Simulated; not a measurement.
# Ag: response to strain

Aim: deform Ag (equal xy, yz and zx engineering shear strains of +1 %) and compute stress, forces and field gradients with LAPW, PAW and all-electron datasets made for the crystal.

Program: an electronic-structure code. Level of theory: DFT LDA, scalar-relativistic. These are calculated values, not measurements.

## Step 1: The starting structure

Symmetry: P6_3/mmc, No. 194, hexagonal system. The conventional cell has a = 2.930 Å, b = 2.930 Å, c = 4.790 Å, α = 90.00°, β = 90.00°, γ = 120.00°. Around Ag (site symmetry -6m2) lie 12 Ag at 2.93 Å.

Structure file:

```cif
data_structure
_symmetry_space_group_name_H-M 'P6_3/mmc'
_symmetry_Int_Tables_number 194
_cell_length_a 2.9300
_cell_length_b 2.9300
_cell_length_c 4.7900
_cell_angle_alpha 90.000
_cell_angle_beta 90.000
_cell_angle_gamma 120.000
_cell_volume 35.61
loop_
_atom_site_label
_atom_site_type_symbol
_atom_site_symmetry_multiplicity
_atom_site_Wyckoff_symbol
_atom_site_fract_x
_atom_site_fract_y
_atom_site_fract_z
_atom_site_occupancy
Ag1 Ag 2 c 0.33333 0.66667 0.25000 1
```

The file gives the conventional cell by its symmetry; the runs use the cell typed in the input.

Atoms are numbered in the order of the input: Ag1, Ag2.

## Step 2: After the deformation

Space group P6_3/mmc before, P-1 after.

## Step 3: LAPW, all electrons

File input.yaml:

```yaml
crystal:
  lattice:
    - [2.9299980804, 0.0146499904, 0.0146499904]
    - [-1.4523117764, 2.5301277755, 0.0053622686]
    - [0.02395, 0.02395, 4.79]
  atoms:
    - { symbol: Ag, position: [0.3333333333, 0.6666666667, 0.25] }
    - { symbol: Ag, position: [0.6666666667, 0.3333333333, 0.75] }
kpoints:
  mp_grid: { grid: [14, 14, 8] }
  band_path:
    path:
      - [0.0, 0.0, 0.0]
      - [0.0, -0.5, 0.0]
      - [0.0, 0.0, 0.5]
      - [0.0, 0.0, 0.0]
      - [-0.5, 0.0, 0.0]
      - [-0.5, 0.5, -0.5]
      - [0.0, 0.0, 0.0]
      - [-0.5, 0.0, -0.5]
      - [-0.5, 0.5, 0.0]
    npoints: 5
scf:
  occupations: { method: fermi_dirac, width: 0.05 }
hamiltonian:
  xc: lda
  pseudopotentials: { kind: all_electron, lapw: { basis_error: 0.00025 } }
output:
  forces: true
  stress: true
  eigenvalues: true
```

The run is started by

```console
dft run input.yaml --threads 1 --pin off --max-ram 3072MiB --backend cpu --events-out ev --progress --plain --runs-dir out
```

The log of the run, cut to the lines that bear on the results:

```text
LAPW: plane waves up to 8.426 Å⁻¹, error target 2.5e-4 eV per atom; small_component_spin mean_spin; Ag in spheres of 1.459 Å, 19 of its electrons in bands, Dirac shells []
[...]
Pseudopotentials: kind: all_electron
Pseudopotential: Ag, LAPW, valence charge 19, Koelling and Harmon's equation, gaussian nucleus
Functional definition: SPW92
[...]
Crystal: 2 atoms, lattice volume = 35.610 Å³
Basis set: ecut = 270.5285728872955 eV, 361 PW (Γ), exchange–correlation at level 2
Bands: 23, of which v1, the nominal top of the filled ones, is band 19 counted from 1 (18 counted from 0)
Symmetry: 2 space group operations
Space group: P-1 (ITA 2), of the structure as read, at distance tolerance 3.3e-5 Å
k-points: 788 of 1568
[...]
SCF iter   1: F=—  HF=-289048.506473 eV  |F-HF|=—  |Δ(HF+E_count)|=         —  Δρ=1.98e-2  dr2=8.46e-2  ethr=2.20e-4  ⟨swp⟩=3.0  Hψ=125507  notcnv=0
[...]
SCF iter   8: F=-289047.943449 eV  HF=-289047.943449 eV  |F-HF|=7.28e-9  |Δ(HF+E_count)|=   1.21e-7  Δρ=4.85e-6  dr2=9.95e-9  ethr=4.53e-10  ⟨swp⟩=2.0  Hψ=52620  notcnv=0
[...]
NSCF: frozen V_eff on 41 k-points
SCF converged after 8 iterations
Free energy (F): -289047.943449 eV
[...]
E sigma→0 (E₀):  -289047.941323 eV
Entropy (-TS):   -0.004251 eV (-2.125 meV/atom)
Fermi energy:    17.311807 eV
[...]
--- Forces (eV/Å), atoms counted from 1 ---
  atom   1  Ag    -0.00620351    -0.00018177     0.00110930
  atom   2  Ag     0.00620351     0.00018177    -0.00110930
[...]
--- Stress (GPa, compression-positive) ---
      -10.478708      -0.275181      -0.274530
       -0.275181     -10.474215      -0.274166
       -0.274530      -0.274166     -10.771817
  P = ⅓ Tr σ = -10.5749 GPa (-105.749 kbar)
--- Band table (eV; the first three rows and the last of 788) ---
  k-point 0: bands = ["-74.2326", "-74.2185", "-37.8499", "-37.7273", "-37.7272", "-37.7102", "-37.7060", "-37.7058", "9.8155", "11.2407", "12.7586", "12.8171", "12.9030", "13.0441", "13.1215", "13.4112", "13.4252", "14.3654", "14.3819", "17.0263", "20.6538", "32.8332", "34.6045"]
[...]
```

Wall time 2.9 min (1 thread of Intel Xeon Platinum 8375C at 2.90GHz (Ice Lake), shared host); peak memory 2 GiB.

Result: pressure -10.57 GPa; no gap; largest force 0.006 eV/Å.

## Step 4: Frozen-core PAW

File input.yaml:

```yaml
crystal:
  lattice:
    - [2.9299980804, 0.0146499904, 0.0146499904]
    - [-1.4523117764, 2.5301277755, 0.0053622686]
    - [0.02395, 0.02395, 4.79]
  atoms:
    - { symbol: Ag, position: [0.3333333333, 0.6666666667, 0.25] }
    - { symbol: Ag, position: [0.6666666667, 0.3333333333, 0.75] }
kpoints:
  mp_grid: { grid: [14, 14, 8] }
scf:
  occupations: { method: fermi_dirac, width: 0.05 }
hamiltonian:
  xc: lda
  pseudopotentials: { kind: paw }
output:
  forces: true
  stress: true
  eigenvalues: true
  efg: { contact_densities: true }
```

The run is started by

```console
dft run input.yaml --threads 1 --pin off --max-ram 3072MiB --backend cpu --events-out ev --progress --plain --runs-dir out
```

The log of the run, cut to the lines that bear on the results:

```text
Ag: output.efg is read without spin–orbit coupling, which moves field gradients at and beside such atoms by some per cent and up to a factor of two; PAW files take it under magnetization.noncollinear and magnetization.spin_orbit
[...]
Pseudopotentials: kind: paw
Pseudopotential: Ag, paw, valence charge 19, recommended cutoff 420 eV (normal)
[... 1 set-up line as earlier in the session ...]
[...]
Crystal: 2 atoms, lattice volume = 35.610 Å³
Basis set: ecut = 420 eV, 701 PW (Γ)
Bands: 23, of which v1, the nominal top of the filled ones, is band 19 counted from 1 (18 counted from 0)
[... 2 set-up lines as earlier in the session ...]
k-points: 788 of 1568
[...]
SCF iter   1: F=—  HF=-14916.175030 eV  |F-HF|=—  |Δ(HF+E_count)|=         —  Δρ=1.35e-2  dr2=5.55e-2  ethr=1.77e-3  ⟨swp⟩=4.8  Hψ=67548  notcnv=0
[...]
Free energy (F): -14916.158937 eV
[...]
E sigma→0 (E₀):  -14916.156816 eV
Entropy (-TS):   -0.004242 eV (-2.121 meV/atom)
Fermi energy:    15.930533 eV
[...]
--- Forces (eV/Å), atoms counted from 1 ---
  atom   1  Ag    -0.00620973    -0.00018175     0.00110625
  atom   2  Ag     0.00620973     0.00018175    -0.00110625
[...]
--- Stress (GPa, compression-positive) ---
      -10.475984      -0.275875      -0.274359
       -0.275875     -10.471362      -0.274032
       -0.274359      -0.274032     -10.771011
  P = ⅓ Tr σ = -10.5728 GPa (-105.728 kbar)
--- PAW observables at the nuclei: V_zz in 10²¹ V/m², potentials from the cell's mean, atoms counted from 1 ---
  atom   1  Ag V_zz =    +0.433328   η = 0.1235   by run symmetry: allowed
            electrostatic potential = -7481.959651 V   contact ρ = 944548.550160 e/Å³
  atom   2  Ag V_zz =    +0.433328   η = 0.1235   by run symmetry: allowed
            electrostatic potential = -7481.959651 V   contact ρ = 944548.550160 e/Å³
--- Band table (eV; the first three rows and the last of 788) ---
[... band rows left out ...]
[...]
```

It took 24 s on 1 thread of Intel Xeon Platinum 8375C at 2.90GHz (Ice Lake), shared host; peak memory 0.74 GiB.

Result: pressure -10.57 GPa; no gap; largest force 0.006 eV/Å; Vzz Ag1 0.43 (η = 0.12) (10²¹ V/m²).

## Step 5: Datasets made for this crystal

Changes to input.yaml since step 4:

```diff
@@ -14,3 +14,3 @@
   xc: lda
-  pseudopotentials: { kind: paw }
+  pseudopotentials: { kind: all_electron, datasets: crystal }
 output:
```

The run is started by

```console
dft run input.yaml --threads 1 --pin off --max-ram 3072MiB --backend cpu --events-out ev --progress --plain --runs-dir out
```

The log of the run, cut to the lines that bear on the results:

```text
[...]
Ag: output.efg is read without spin–orbit coupling, which moves field gradients at and beside such atoms by some per cent and up to a factor of two; PAW files take it under magnetization.noncollinear and magnetization.spin_orbit
[...]
[... 1 set-up line as earlier in the session ...]
Pseudopotential: Ag, paw, valence charge 19, recommended cutoff 260 eV (normal), Koelling and Harmon's equation, gaussian nucleus
[... 1 set-up line as earlier in the session ...]
[...]
Crystal: 2 atoms, lattice volume = 35.610 Å³
Basis set: ecut = 260 eV, 331 PW (Γ)
Bands: 15, of which v1, the nominal top of the filled ones, is band 11 counted from 1 (10 counted from 0)
[... 2 set-up lines as earlier in the session ...]
k-points: 788 of 1568
[...]
  atom   1  Ag    -0.00620684    -0.00018148     0.00109801
  atom   2  Ag     0.00620684     0.00018148    -0.00109801
[...]
--- Stress (GPa, compression-positive) ---
      -10.477467      -0.275159      -0.274496
       -0.275159     -10.473003      -0.274137
       -0.274496      -0.274137     -10.770316
  P = ⅓ Tr σ = -10.5736 GPa (-105.736 kbar)
  It holds what live shells' own plane waves past their cutoff add
--- PAW observables at the nuclei: V_zz in 10²¹ V/m², potentials from the cell's mean, atoms counted from 1 ---
  atom   1  Ag V_zz =    +0.443157   η = 0.1236   by run symmetry: allowed
            electrostatic potential = -7477.855102 V   contact ρ = 944529.366678 e/Å³
  atom   2  Ag V_zz =    +0.443157   η = 0.1236   by run symmetry: allowed
            electrostatic potential = -7477.855102 V   contact ρ = 944529.366678 e/Å³
--- Band table (eV; the first three rows and the last of 788) ---
  k-point 0: bands = ["9.8155", "11.2407", "12.7587", "12.8171", "12.9030", "13.0441", "13.1214", "13.4111", "13.4252", "14.3654", "14.3819", "17.0263", "20.6538"]
[...]
```

It took 65 s on 1 thread of Intel Xeon Platinum 8375C at 2.90GHz (Ice Lake), shared host; peak memory 1.3 GiB.

Read from it: pressure -10.57 GPa; no gap; largest force 0.006 eV/Å; Vzz Ag1 0.44 (η = 0.12) (10²¹ V/m²).

## Step 6: Side by side

Stress (GPa, compression positive):

```
          method      xx      yy      zz     yz     xz     xy
            LAPW  -10.48  -10.47  -10.77  -0.27  -0.27  -0.28
             PAW  -10.48  -10.47  -10.77  -0.27  -0.27  -0.28
crystal datasets  -10.48  -10.47  -10.77  -0.27  -0.27  -0.28
```

Forces (eV/Å):

```
atom  LAPW x  LAPW y  LAPW z   PAW x  PAW y   PAW z  crystal datasets x  crystal datasets y  crystal datasets z
 Ag1  -0.006   0.000   0.001  -0.006  0.000   0.001              -0.006               0.000               0.001
 Ag2   0.006   0.000  -0.001   0.006  0.000  -0.001               0.006               0.000              -0.001
```

| method | pressure (GPa) | largest force (eV/Å) | Vzz Ag1 (10²¹ V/m²) | SCF cycles, all passes |
| --- | --- | --- | --- | --- |
| LAPW | -10.57 | 0.006 | – | 8 |
| PAW | -10.57 | 0.006 | 0.43 | 6 |
| crystal datasets | -10.57 | 0.006 | 0.44 | 9 |

## Step 7: Outcome

| quantity | value |
| --- | --- |
| pressure | LAPW -10.57, PAW -10.57, crystal datasets -10.57 GPa |
| largest shear or deviatoric stress (LAPW) | 0.28 GPa |

**Reading.** The largest part of the stress beyond the pressure is 0.28 GPa in size; the atoms are carried along and not relaxed. No run of the undeformed cell stands beside it, so the pressure holds what the given cell had before the change. PAW: stress within 0.01 GPa of LAPW. Crystal datasets: stress within 0.01 GPa of LAPW.
